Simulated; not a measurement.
The system is Cu3O2.

```xyz
5
Lattice="-2.0230 2.0230 3.6736 2.0230 -2.0230 3.6736 2.0230 2.0230 -3.6736" Properties=species:S:1:pos:R:3 pbc="T T T"
Cu    0.0000    0.0000    0.0000
Cu    0.0000    2.0230    1.8368
Cu    2.0230    0.0000    1.8368
O     0.0000    2.0230    0.0000
O     2.0230    0.0000    0.0000
```

The cell comes from a database or a generator and needn't be the stable form of this composition.

Base run:

* Program: an electronic-structure code
* Functional: PBE
* Potentials or basis: built-in PAW
* Cutoff: 420 eV (not typed: the program's choice for these potentials)
* k mesh: 9 × 9 × 9
* Occupations: fermi-dirac, width 0.05 eV
* Spin: no spin polarisation
* Hubbard terms: Cu d U = 4 eV

Its results: band gap on the k mesh none (metal or under the smearing width); pressure 3.0 GPa.

Question: The run is repeated on the same cell with these changes: hubbard terms from Cu d U = 4 eV to none; hubbard projectors from ortho-atomic (the default) to none. What comes out?

Answer: Band gap on the k mesh none (metal or under the smearing width); pressure 0.7 GPa.

Caveats: an odd number of electrons without spin polarisation forces a metal; a magnetic or distorted state may lie lower; the run has no spin polarisation; the density of states is complete only up to the lowest level of the last band computed; U without spin polarisation on a metal has little footing (some runs); semilocal functionals often make such compounds metallic where correlation or magnetic order opens a gap, which also shifts bond lengths (some runs).

Time and hardware: of two timed runs behind this (inputs of 5 atoms), the shorter needed 19 s of wall time and the longer 24 s, on 2 threads of Arm Neoverse V2. Launch command: `dft run input.yaml --threads 2 --pin off --max-ram 5632MiB --backend cpu --events-out ev --progress --plain --runs-dir out`. The hosts were shared with other jobs. The program was a development build.
